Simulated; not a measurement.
**HfW2: one candidate structure**

Where does HfW2 go from the start given, structure reported for this formula (Fd-3m, No. 227)?

Computed with an electronic-structure code (DFT PBE, scalar-relativistic, plane waves, PAW, unless a step's input says otherwise).

## 1. The structure to begin with

The structure is cubic, space group Fd-3m (No. 227). Conventional cell: a = 7.591 Å, b = 7.591 Å, c = 7.591 Å, α = 90.00°, β = 90.00°, γ = 90.00°. Hf (site symmetry -43m) is surrounded by 12 W at 3.15 Å and 4 Hf at 3.29 Å. W (site symmetry -3m) is surrounded by 6 W at 2.68 Å.

As a file:

```xyz
6
Lattice="0.0000 3.7955 3.7955 3.7955 0.0000 3.7955 3.7955 3.7955 0.0000" Properties=species:S:1:pos:R:3 pbc="T T T"
Hf    3.7955    3.7955    3.7955
Hf    5.6932    5.6932    5.6932
W     0.9489    0.9489    0.9489
W     0.9489    2.8466    2.8466
W     2.8466    2.8466    0.9489
W     2.8466    0.9489    2.8466
```

## 2. Quick check of gap, pressure and forces

The input, input.yaml:

```yaml
crystal:
  lattice:
    - [0.0, 3.7955, 3.7955]
    - [3.7955, 0.0, 3.7955]
    - [3.7955, 3.7955, 0.0]
  atoms:
    - { symbol: Hf, position: [0.5, 0.5, 0.5] }
    - { symbol: Hf, position: [0.75, 0.75, 0.75] }
    - { symbol: W, position: [0.125, 0.125, 0.125] }
    - { symbol: W, position: [0.625, 0.125, 0.125] }
    - { symbol: W, position: [0.125, 0.125, 0.625] }
    - { symbol: W, position: [0.125, 0.625, 0.125] }
basis:
  ecutwfc: 420
kpoints:
  mp_grid: { grid: [4, 4, 4] }
hamiltonian:
  xc: pbe
scf:
  occupations: { method: gaussian, width: 0.1 }
  lower_state_search: "off"
output:
  forces: true
  stress: true
  eigenvalues: true
```

Launch:

```sh
$ dft run input.yaml --threads 1 --pin off --max-ram 2560MiB --backend cpu --events-out ev --progress --plain --runs-dir out
```

The program printed, shortened:

```text
[...]
SCF converged after 6 iterations
Free energy (F): -72983.110580 eV
[...]
E sigma→0 (E₀):  -72983.109618 eV
Entropy (-TS):   -0.001923 eV (-0.321 meV/atom)
Fermi energy:    20.701116 eV
[...]
--- Forces (eV/Å), atoms counted from 1 ---
  atom   1  Hf     0.00000000    -0.00000000     0.00000000
  atom   2  Hf    -0.00000000    -0.00000000    -0.00000000
  atom   3  W      0.00000000    -0.00000000     0.00000000
  atom   4  W      0.00000000    -0.00000000     0.00000000
  atom   5  W      0.00000000    -0.00000000     0.00000000
  atom   6  W      0.00000000    -0.00000000    -0.00000000
[...]
--- Stress (GPa, compression-positive) ---
        2.093377      -0.000000       0.000000
       -0.000000       2.093377      -0.000000
        0.000000      -0.000000       2.093377
  P = ⅓ Tr σ = 2.0934 GPa (20.934 kbar)
--- Band table (eV; the first three rows and the last of 8) ---
[...]
```

Run time: 3 s. Hardware: 1 thread of Intel Xeon Platinum 8375C at 2.90GHz (Ice Lake), shared host; peak memory 0.45 GiB.

The probe gives pressure 2.1 GPa, largest force 0.00 eV/Å, gap on this mesh none (metal). The gap decides the next run's mesh: 8×8×8 points.

## 3. Full relaxation

Changes to input.yaml since step 2:

```diff
@@ -15,3 +15,3 @@
 kpoints:
-  mp_grid: { grid: [4, 4, 4] }
+  mp_grid: { grid: [8, 8, 8] }
 hamiltonian:
@@ -20,3 +20,2 @@
   occupations: { method: gaussian, width: 0.1 }
-  lower_state_search: "off"
 output:
@@ -25 +24,6 @@
   eigenvalues: true
+relax:
+  adjacent_minimum: "off"
+  f_tol: 0.01
+  max_steps: 80
+  cell: { stress_tol: 0.05 }
```

Launch:

```sh
$ dft run input.yaml --threads 1 --pin off --max-ram 2560MiB --backend cpu --events-out ev --progress --plain --runs-dir out
```

The program printed:

```text
Warning: RAYON_NUM_THREADS=1 ignored (pool sized by the plan → 1); use --threads N
Engine: dft, x86_64-unknown-linux-gnu
Pseudopotentials: kind: paw
Pseudopotential: Hf, paw, valence charge 26, recommended cutoff 420 eV (normal), Hf.paw
Pseudopotential: W, paw, valence charge 14, recommended cutoff 420 eV (normal), W.paw
Functional definition: PBE
  parameter kappa = 0.804
  parameter beta = 0.06672455060314922
  exchange = pbe_x(kappa = kappa, mu = beta*pi^2/3)
  correlation = pbe_c(beta = beta)
Crystal: 6 atoms, lattice volume = 109.355 Å³
Basis set: ecut = 420 eV, 2109 PW (Γ), exchange–correlation on 72×72×72 points (8 copies of the dense FFT grid, shifted against one another)
Bands: 65, of which v1, the nominal top of the filled ones, is band 54 counted from 1 (53 counted from 0)
Symmetry: 48 space group operations
Space group: Fd-3m (ITA 227), of the structure as read, at distance tolerance 4.8e-5 Å
k-points: 29 of 512
Non-local potential: Hf, projectors of the file, l = 0: 3, l = 1: 2, l = 2: 2, l = 3: 3
Non-local potential: W, projectors of the file, l = 0: 3, l = 1: 2, l = 2: 2, l = 3: 1
PAW form: soft (Blöchl's): semilocal exchange-correlation on the pseudo side does not see the compensation charge
PAW one-centre angular grid: Hf, 590 points (default); XC on 64 Gauss nodes
PAW one-centre angular grid: W, 590 points (default); XC on 64 Gauss nodes
Initial density: superposition of atomic densities (neutral atoms: chi_scale 0, normalization atom), corrected by the library's trained network
Initial wavefunctions: pseudopotential atomic-orbital guess
Functional: x = pbe(κ = 0.804, μ = 0.2195149727645171), c = pbe(β = 0.06672455060314922)
SCF iter   1: F=—  HF=-72983.003022 eV  |F-HF|=—  |Δ(HF+E_count)|=         —  Δρ=2.28e-3  dr2=4.95e-3  ethr=1.77e-3  ⟨swp⟩=4.8  Hψ=7027  notcnv=0  defer=1
preconditioner: auto → Kerker (q_TF=auto, 2.723 Å⁻¹)  [metal: Δε(μ)=0.031 eV  Ē_g=9.102 eV  σ=0.100 eV  W_gap=0.17  n_scr=26 (ndim 8)  ℏωp=27.5 eV  f_vac=0.000  D(μ)=2.92/eV (n_scr^D=14)]
SCF iter   2: F=—  HF=-72983.002624 eV  |F-HF|=—  |Δ(HF+E_count)|=   3.99e-4  Δρ=1.37e-3  dr2=1.91e-3  ethr=4.58e-6  ⟨swp⟩=2.0  Hψ=2382  notcnv=0  defer=4
SCF iter   3: F=—  HF=-72983.002589 eV  |F-HF|=—  |Δ(HF+E_count)|=   3.47e-5  Δρ=1.70e-4  dr2=2.48e-5  ethr=1.77e-6  ⟨swp⟩=2.0  Hψ=2231  notcnv=0  defer=4
SCF iter   4: F=—  HF=-72983.002568 eV  |F-HF|=—  |Δ(HF+E_count)|=   2.14e-5  Δρ=7.79e-5  dr2=5.64e-6  ethr=2.30e-8  ⟨swp⟩=2.0  Hψ=3229  notcnv=0  defer=4
SCF iter   5: F=—  HF=-72983.002563 eV  |F-HF|=—  |Δ(HF+E_count)|=   4.40e-6  Δρ=2.40e-5  dr2=9.38e-7  ethr=5.22e-9  ⟨swp⟩=2.1  Hψ=3231  notcnv=0  defer=4
SCF iter   6: F=-72983.002563 eV  HF=-72983.002563 eV  |F-HF|=1.98e-8  |Δ(HF+E_count)|=   4.63e-7  Δρ=8.73e-6  dr2=7.08e-8  ethr=9.26e-11  ⟨swp⟩=7.7  Hψ=8647  notcnv=0
SCF 1 converged in 6 iterations: F = -72983.002563 eV  dr2 = 7.08e-8
relax step   1: F+E_penalty+E_count = -72983.00256284 eV  Δ(F+E_penalty+E_count) = +0.000e0 eV  max|allowed force component| = 6.168e-18 eV/Å  Δτ_max = 0.0000 Å  P = +2.458 GPa  Ω = 109.355 Å³  (6 SCF iters, dr2 threshold 1.00e-7 eV, accepted)
Crystal: 6 atoms, lattice volume = 113.435 Å³
Basis set: ecut = 420 eV, 2229 PW (Γ), exchange–correlation on 72×72×72 points (8 copies of the dense FFT grid, shifted against one another)
Initial density: handed on by an earlier stage of this run
Initial wavefunctions: those handed on with the density
iter 1 solved again at ethr=4.87e-5 eV; its pass at ethr=3.10e-3 eV (dr2=5.26e-2 eV) is discarded
SCF iter   1: F=—  HF=-72982.969656 eV  |F-HF|=—  |Δ(HF+E_count)|=         —  Δρ=3.80e-3  dr2=5.61e-2  ethr=4.87e-5  ⟨swp⟩=1.1  Hψ=8327  notcnv=0
preconditioner: auto → Kerker (q_TF=auto, 2.706 Å⁻¹)  [metal: Δε(μ)=0.033 eV  Ē_g=8.992 eV  σ=0.100 eV  W_gap=0.18  n_scr=26 (ndim 8)  ℏωp=27.0 eV  f_vac=0.000  D(μ)=2.73/eV (n_scr^D=14)]
SCF iter   2: F=—  HF=-72982.963885 eV  |F-HF|=—  |Δ(HF+E_count)|=   5.77e-3  Δρ=2.15e-3  dr2=1.78e-2  ethr=4.87e-5  ⟨swp⟩=1.2  Hψ=1891  notcnv=0
SCF iter   3: F=—  HF=-72982.961211 eV  |F-HF|=—  |Δ(HF+E_count)|=   2.67e-3  Δρ=3.81e-4  dr2=2.37e-4  ethr=1.65e-5  ⟨swp⟩=2.0  Hψ=2280  notcnv=0
SCF iter   4: F=—  HF=-72982.960922 eV  |F-HF|=—  |Δ(HF+E_count)|=   2.89e-4  Δρ=2.48e-4  dr2=5.04e-5  ethr=2.20e-7  ⟨swp⟩=2.0  Hψ=3327  notcnv=0
SCF iter   5: F=—  HF=-72982.960928 eV  |F-HF|=—  |Δ(HF+E_count)|=   5.56e-6  Δρ=5.13e-5  dr2=1.51e-6  ethr=4.67e-8  ⟨swp⟩=2.0  Hψ=3339  notcnv=0
SCF iter   6: F=-72982.960925 eV  HF=-72982.960925 eV  |F-HF|=2.83e-8  |Δ(HF+E_count)|=   2.81e-6  Δρ=9.79e-6  dr2=9.06e-8  ethr=5.56e-10  ⟨swp⟩=7.2  Hψ=8139  notcnv=0
SCF 2 converged in 6 iterations: F = -72982.960925 eV  dr2 = 9.06e-8
relax step   2: F+E_penalty+E_count = -72982.96092480 eV  Δ(F+E_penalty+E_count) = +4.164e-2 eV  max|allowed force component| = 8.095e-18 eV/Å  Δτ_max = 0.0000 Å  P = -5.377 GPa  Ω = 113.435 Å³  energy of the carried Pulay correction = -1.557e-3 eV  (6 SCF iters, dr2 threshold 6.00e-7 eV, rejected (line search))
Crystal: 6 atoms, lattice volume = 110.603 Å³
iter 1 solved again at ethr=2.46e-5 eV; its pass at ethr=3.10e-3 eV (dr2=2.66e-2 eV) is discarded
SCF iter   1: F=—  HF=-72983.015181 eV  |F-HF|=—  |Δ(HF+E_count)|=         —  Δρ=2.61e-3  dr2=2.57e-2  ethr=2.46e-5  ⟨swp⟩=1.0  Hψ=8012  notcnv=0
preconditioner: auto → Kerker (q_TF=auto, 2.717 Å⁻¹)  [metal: Δε(μ)=0.032 eV  Ē_g=9.117 eV  σ=0.100 eV  W_gap=0.18  n_scr=26 (ndim 8)  ℏωp=27.3 eV  f_vac=0.000  D(μ)=2.96/eV (n_scr^D=14)]
SCF iter   2: F=—  HF=-72983.012558 eV  |F-HF|=—  |Δ(HF+E_count)|=   2.62e-3  Δρ=1.47e-3  dr2=7.92e-3  ethr=2.38e-5  ⟨swp⟩=1.2  Hψ=1892  notcnv=0
SCF iter   3: F=—  HF=-72983.011374 eV  |F-HF|=—  |Δ(HF+E_count)|=   1.18e-3  Δρ=2.84e-4  dr2=1.34e-4  ethr=7.33e-6  ⟨swp⟩=2.0  Hψ=2559  notcnv=0
SCF iter   4: F=—  HF=-72983.011225 eV  |F-HF|=—  |Δ(HF+E_count)|=   1.49e-4  Δρ=1.63e-4  dr2=2.32e-5  ethr=1.24e-7  ⟨swp⟩=2.0  Hψ=3326  notcnv=0
SCF iter   5: F=—  HF=-72983.011233 eV  |F-HF|=—  |Δ(HF+E_count)|=   7.03e-6  Δρ=3.94e-5  dr2=1.01e-6  ethr=2.15e-8  ⟨swp⟩=2.0  Hψ=3333  notcnv=0
SCF iter   6: F=—  HF=-72983.011230 eV  |F-HF|=—  |Δ(HF+E_count)|=   2.76e-6  Δρ=7.84e-6  dr2=8.13e-8  ethr=9.37e-10  ⟨swp⟩=2.0  Hψ=3309  notcnv=0
SCF iter   7: F=—  HF=-72983.011230 eV  |F-HF|=—  |Δ(HF+E_count)|=   2.49e-8  Δρ=2.76e-6  dr2=7.45e-9  ethr=7.53e-11  ⟨swp⟩=2.0  Hψ=3327  notcnv=0
SCF iter   8: F=—  HF=-72983.011230 eV  |F-HF|=—  |Δ(HF+E_count)|=   5.97e-9  Δρ=4.82e-7  dr2=3.71e-10  ethr=6.89e-12  ⟨swp⟩=2.0  Hψ=3334  notcnv=0
SCF iter   9: F=-72983.011230 eV  HF=-72983.011230 eV  |F-HF|=0.00e0  |Δ(HF+E_count)|=    0.00e0  Δρ=1.15e-7  dr2=2.29e-11  ethr=1.00e-12  ⟨swp⟩=4.6  Hψ=6873  notcnv=0
SCF 3 converged in 9 iterations: F = -72983.011230 eV  dr2 = 2.29e-11
relax step   3: F+E_penalty+E_count = -72983.01122977 eV  Δ(F+E_penalty+E_count) = -8.667e-3 eV  max|allowed force component| = 1.156e-17 eV/Å  Δτ_max = 0.0000 Å  P = -0.086 GPa  Ω = 110.603 Å³  energy of the carried Pulay correction = -4.824e-4 eV  (9 SCF iters, accepted)
Crystal: 6 atoms, lattice volume = 110.560 Å³
iter 1 solved again at ethr=5.87e-9 eV; its pass at ethr=3.10e-3 eV (dr2=6.34e-6 eV) is discarded
SCF iter   1: F=—  HF=-72983.011274 eV  |F-HF|=—  |Δ(HF+E_count)|=         —  Δρ=3.99e-5  dr2=6.08e-6  ethr=5.87e-9  ⟨swp⟩=2.4  Hψ=7791  notcnv=0
preconditioner: auto → Kerker (q_TF=auto, 2.718 Å⁻¹)  [metal: Δε(μ)=0.031 eV  Ē_g=9.087 eV  σ=0.100 eV  W_gap=0.17  n_scr=26 (ndim 8)  ℏωp=27.4 eV  f_vac=0.000  D(μ)=2.89/eV (n_scr^D=14)]
SCF iter   2: F=—  HF=-72983.011258 eV  |F-HF|=—  |Δ(HF+E_count)|=   1.62e-5  Δρ=2.21e-5  dr2=1.82e-6  ethr=5.63e-9  ⟨swp⟩=1.2  Hψ=1893  notcnv=0
SCF iter   3: F=—  HF=-72983.011258 eV  |F-HF|=—  |Δ(HF+E_count)|=   2.79e-7  Δρ=4.96e-6  dr2=5.04e-8  ethr=1.69e-9  ⟨swp⟩=2.0  Hψ=2734  notcnv=0
iter 4 did not close the SCF: its close was put off for the readings that it lacked (scf_convergence_deferred on its scf_iter line)
SCF iter   4: F=-72983.011258 eV  HF=-72983.011258 eV  |F-HF|=8.88e-10  |Δ(HF+E_count)|=   4.18e-8  Δρ=2.51e-6  dr2=6.82e-9  ethr=4.66e-11  ⟨swp⟩=2.0  Hψ=3323  notcnv=0
iter 5 did not close the SCF: its close was put off for the readings that it lacked (scf_convergence_deferred on its scf_iter line)
SCF iter   5: F=-72983.011258 eV  HF=-72983.011258 eV  |F-HF|=9.17e-10  |Δ(HF+E_count)|=   2.84e-9  Δρ=8.22e-7  dr2=1.09e-9  ethr=6.32e-12  ⟨swp⟩=2.0  Hψ=3333  notcnv=0
SCF iter   6: F=-72983.011258 eV  HF=-72983.011258 eV  |F-HF|=5.82e-11  |Δ(HF+E_count)|=  2.62e-10  Δρ=1.60e-7  dr2=5.97e-11  ethr=1.00e-12  ⟨swp⟩=1.9  Hψ=5198  notcnv=0
SCF 4 converged in 6 iterations: F = -72983.011258 eV  dr2 = 5.97e-11
relax step   4: F+E_penalty+E_count = -72983.01125781 eV  Δ(F+E_penalty+E_count) = -2.804e-5 eV  max|allowed force component| = 1.542e-17 eV/Å  Δτ_max = 0.0000 Å  P = -0.001 GPa  Ω = 110.560 Å³  energy of the carried Pulay correction = -4.660e-4 eV  (6 SCF iters, dr2 threshold 1.85e-8 eV, accepted)
Basis set: ecut = 420 eV, 2109 PW (Γ), exchange–correlation on 80×80×80 points (8 copies of the dense FFT grid, shifted against one another)
Initial wavefunctions: pseudopotential atomic-orbital guess (no wavefunctions were taken with the density)
iter 1 solved again at ethr=7.51e-9 eV; its pass at ethr=3.10e-3 eV (dr2=8.12e-6 eV) is discarded
SCF iter   1: F=—  HF=-72983.011691 eV  |F-HF|=—  |Δ(HF+E_count)|=         —  Δρ=2.40e-5  dr2=9.19e-8  ethr=7.51e-9  ⟨swp⟩=3.7  Hψ=12498  notcnv=0
preconditioner: auto → Kerker (q_TF=auto, 2.718 Å⁻¹)  [metal: Δε(μ)=0.031 eV  Ē_g=9.086 eV  σ=0.100 eV  W_gap=0.17  n_scr=26 (ndim 8)  ℏωp=27.4 eV  f_vac=0.000  D(μ)=2.89/eV (n_scr^D=14)]
SCF iter   2: F=—  HF=-72983.011689 eV  |F-HF|=—  |Δ(HF+E_count)|=   2.20e-6  Δρ=1.36e-5  dr2=5.04e-8  ethr=8.51e-11  ⟨swp⟩=2.1  Hψ=3448  notcnv=0
SCF iter   3: F=—  HF=-72983.011689 eV  |F-HF|=—  |Δ(HF+E_count)|=   3.19e-9  Δρ=7.70e-6  dr2=1.25e-8  ethr=4.67e-11  ⟨swp⟩=2.2  Hψ=2947  notcnv=0
SCF iter   4: F=—  HF=-72983.011689 eV  |F-HF|=—  |Δ(HF+E_count)|=   3.80e-9  Δρ=3.09e-6  dr2=1.99e-9  ethr=1.16e-11  ⟨swp⟩=2.9  Hψ=3466  notcnv=0
SCF iter   5: F=—  HF=-72983.011689 eV  |F-HF|=—  |Δ(HF+E_count)|=  7.86e-10  Δρ=7.10e-7  dr2=9.72e-11  ethr=1.84e-12  ⟨swp⟩=3.0  Hψ=3534  notcnv=0
SCF iter   6: F=-72983.011689 eV  HF=-72983.011689 eV  |F-HF|=1.46e-11  |Δ(HF+E_count)|=  5.82e-11  Δρ=9.25e-8  dr2=1.72e-12  ethr=1.00e-12  ⟨swp⟩=4.2  Hψ=6636  notcnv=0
SCF 5 converged in 6 iterations: F = -72983.011689 eV  dr2 = 1.72e-12
relax step   5: F+E_penalty+E_count = -72983.01168891 eV  Δ(F+E_penalty+E_count) = -4.311e-4 eV  max|allowed force component| = 2.853e-17 eV/Å  Δτ_max = 0.0000 Å  P = -0.002 GPa  Ω = 110.560 Å³  stress off target by 2.38e-3 GPa  SCF on the basis re-selected at this cell (its energy is not comparable with the rows above)  (6 SCF iters)
basis re-selected at this cell: Δ(F+E_penalty+E_count) = -4.311e-4 eV, ΔP = -0.001 GPa vs the last step (what re-selecting the basis moved, of the pressure what is left beyond the Pulay correction that the steps carried, after the strain that the cell walked since its last selection, with what the two solves' SCF thresholds leave and, on support functions, any second-order correction that the steps lacked; it is no measure of the basis error at this ecutwfc). The dense FFT grid was sized anew with the basis: this SCF ran on 40×40×40 points, the steps before it on 36×36×36, so part of this shift can come from that change (see relax.cell in the input reference). This SCF's stress stands 2.38e-3 GPa from its target on what of the cell is left free (relax.cell.stress_tol is 5.00e-2 GPa) and its largest allowed force component is 2.85e-17 eV/Å (relax.f_tol is 1.00e-2 eV/Å): within both
SCF converged after 6 iterations
Free energy (F): -72983.011689 eV
Harris-Foulkes:  -72983.011689 eV  (|F-HF|=1.46e-11)
Internal energy: -72982.997263 eV  (E = F + TS)
E sigma→0 (E₀):  -72983.004476 eV
Entropy (-TS):   -0.014426 eV (-2.404 meV/atom)
Fermi energy:    20.388270 eV
--- Per-component energies (eV) ---
  E_band       = -296.428594
  E_kinetic    = 2637.992426
  E_local      = -13092.873046  (includes V_loc(G=0)·N_el)
  E_nonlocal   = -2484.946106
  E_hartree    = 5889.084611
  E_xc         = -1664.947676
  E_vxc        = -1483.757964  (∫ρ·V_xc dr)
  E_paw        = -48103.824812  (= ΣΔE_a)
  E_vpaw       = 2348.987100  (= ΣTr[D̂ρ^β])
  E_aug_tail   = -0.000221  (compensation charges beyond the density's cutoff)
  E_ewald      = -16163.482437
  E_smearing   = -0.014426  (= −TS)
  E_closure    = 0.000000  (closes the sum)
  Σ components = -72983.011689   (vs F -72983.011689, Δ=0.00e0)
--- Forces (eV/Å), atoms counted from 1 ---
  atom   1  Hf    -0.00000000    -0.00000000     0.00000000
  atom   2  Hf     0.00000000     0.00000000     0.00000000
  atom   3  W     -0.00000000     0.00000000     0.00000000
  atom   4  W     -0.00000000     0.00000000    -0.00000000
  atom   5  W     -0.00000000     0.00000000     0.00000000
  atom   6  W     -0.00000000     0.00000000    -0.00000000
  max |Σ_I F_I| component: 2.31e-17 eV/Å
--- Stress (GPa, compression-positive) ---
       -0.002377       0.000000       0.000000
        0.000000      -0.002377       0.000000
        0.000000       0.000000      -0.002377
  P = ⅓ Tr σ = -0.0024 GPa (-0.024 kbar)
--- Band table (eV; the first three rows and the last of 29) ---
  k-point 0: bands = ["-53.0687", "-52.9217", "-52.9217", "-52.9217", "-41.1036", "-41.0804", "-18.3565", "-17.6542", "-17.6542", "-17.6542", "-17.4362", "-17.4362", "-16.8726", "-16.8726", "-16.8726", "-16.6673", "-16.6673", "-16.6673", "-9.8151", "-9.8151", "-9.8151", "-9.6526", "-9.6526", "-9.6526", "8.9159", "8.9270", "8.9270", "8.9270", "8.9316", "8.9316", "8.9316", "8.9458", "8.9458", "8.9458", "8.9491", "8.9491", "8.9491", "8.9492", "12.1577", "14.6986", "16.0782", "16.0782", "16.0782", "17.4504", "17.4504", "17.4504", "18.0379", "18.0379", "19.9293", "19.9293", "20.5442", "20.5442", "20.5442", "21.6918", "21.6918", "21.6918", "22.3033", "22.3033", "22.7973", "22.8913", "22.8913", "22.8913", "24.4179", "24.4179", "24.4179"]
  k-point 1: bands = ["-53.0646", "-52.9259", "-52.9217", "-52.9217", "-41.1030", "-41.0811", "-18.3196", "-17.6434", "-17.6371", "-17.6371", "-17.4277", "-17.4277", "-16.8937", "-16.8937", "-16.8726", "-16.7237", "-16.6749", "-16.6749", "-9.8158", "-9.8158", "-9.8113", "-9.6580", "-9.6513", "-9.6513", "8.9166", "8.9263", "8.9263", "8.9268", "8.9319", "8.9333", "8.9333", "8.9442", "8.9442", "8.9454", "8.9485", "8.9492", "8.9495", "8.9495", "12.3485", "14.8351", "16.1411", "16.1682", "16.1682", "17.2464", "17.5206", "17.5206", "18.1096", "18.1096", "19.9054", "19.9054", "20.2122", "20.3916", "20.3916", "21.6579", "21.7190", "21.7190", "22.2493", "22.2493", "22.4377", "22.8495", "22.9242", "22.9242", "24.4051", "24.4051", "24.7289"]
  k-point 2: bands = ["-53.0535", "-52.9372", "-52.9217", "-52.9217", "-41.1012", "-41.0828", "-18.2248", "-17.6030", "-17.5981", "-17.5981", "-17.3936", "-17.3936", "-16.9600", "-16.9600", "-16.8798", "-16.8726", "-16.6891", "-16.6891", "-9.8174", "-9.8174", "-9.8060", "-9.6670", "-9.6485", "-9.6485", "8.9185", "8.9264", "8.9264", "8.9264", "8.9324", "8.9358", "8.9358", "8.9418", "8.9418", "8.9442", "8.9476", "8.9492", "8.9492", "8.9494", "12.8842", "15.1439", "16.3499", "16.3948", "16.3948", "16.7866", "17.7291", "17.7291", "18.3203", "18.3203", "19.4809", "19.7624", "19.7624", "20.0666", "20.0666", "21.2406", "21.7666", "21.7666", "21.9224", "22.0541", "22.0541", "22.7525", "23.0460", "23.0460", "24.2575", "24.2575", "24.9951"]
  k-point 28: bands = ["-52.9956", "-52.9956", "-52.9217", "-52.9217", "-41.0921", "-41.0921", "-17.7535", "-17.7535", "-17.4515", "-17.4515", "-17.2412", "-17.2412", "-17.2280", "-17.2280", "-16.9919", "-16.9919", "-16.8068", "-16.8068", "-9.8383", "-9.8383", "-9.7332", "-9.7332", "-9.6316", "-9.6316", "8.9251", "8.9251", "8.9312", "8.9312", "8.9319", "8.9319", "8.9388", "8.9388", "8.9401", "8.9401", "8.9459", "8.9459", "8.9484", "8.9484", "15.5468", "15.5468", "16.2477", "16.2477", "17.7384", "17.7384", "17.7550", "17.7550", "18.2373", "18.2373", "18.7291", "18.7291", "19.4669", "19.4669", "19.6566", "19.6566", "20.2946", "20.2946", "21.4259", "21.4259", "23.2849", "23.2849", "23.4549", "23.4549", "23.9857", "23.9857", "25.0370"]
--- Relaxed structure (4 steps of the walk, 3 accepted, 1 SCFs on fresh bases) ---
  F+E_penalty+E_count = -72983.01168891 eV   max|allowed force component| = 2.853e-17 eV/Å   (the final SCF, on the basis selected at the relaxed cell)
  cell:  # Å, volume = 110.5599 Å³
    - [-4.0762976263164716e-34, 3.809393850754631, 3.809393850754631]
    - [3.809393850754631, -4.585834829606031e-34, 3.809393850754631]
    - [3.809393850754631, 3.809393850754631, -2.547686016447795e-34]
  atoms:
    - { symbol: Hf, position: [0.5000000000000001, 0.5000000000000001, 0.5000000000000001] }
    - { symbol: Hf, position: [0.7500000000000001, 0.7500000000000001, 0.7500000000000001] }
    - { symbol: W, position: [0.12500000000000003, 0.12500000000000003, 0.12500000000000003] }
    - { symbol: W, position: [0.625, 0.12500000000000006, 0.12500000000000006] }
    - { symbol: W, position: [0.12500000000000003, 0.12500000000000003, 0.6250000000000001] }
    - { symbol: W, position: [0.12500000000000006, 0.625, 0.12500000000000006] }
```

Run time: 52 s. Hardware: 1 thread of Intel Xeon Platinum 8375C at 2.90GHz (Ice Lake), shared host; peak memory 0.55 GiB.

Step by step:

| step | E - E(step 1) (eV/cell) | largest force component (eV/Å) | pressure (GPa) | volume (Å³) |
| --- | --- | --- | --- | --- |
| 1 | 0.0000 | 0.0000 | 2.46 | 109.35 |
| 2 | 0.0416 | 0.0000 | -5.38 | 113.43 |
| 3 | -0.0087 | 0.0000 | -0.09 | 110.60 |
| 4 | -0.0087 | 0.0000 | 0.00 | 110.56 |
| 5 | -0.0091 | 0.0000 | 0.00 | 110.56 |

Step 1 is the start. Step 5 repeats the geometry before it on a plane-wave basis chosen anew for that cell, so its energy need not be comparable with the rows above. Step 2 was tried and not accepted.

Lengths and angles in the start's conventional setting:

|  | before | after | change |
| --- | --- | --- | --- |
| a (Å) | 7.591 | 7.619 | +0.4 % |
| b (Å) | 7.591 | 7.619 | +0.4 % |
| c (Å) | 7.591 | 7.619 | +0.4 % |
| volume (Å³/atom) | 18.23 | 18.43 | +1.1 % |
| shortest distance (Å) | 2.684 | 2.694 | +0.4 % |
| space group (0.01 Å) | Fd-3m | Fd-3m | same |

The run keeps the 48 symmetry operations of the start, so it could not have lowered the symmetry.

(Continued in part 2 of 2.)
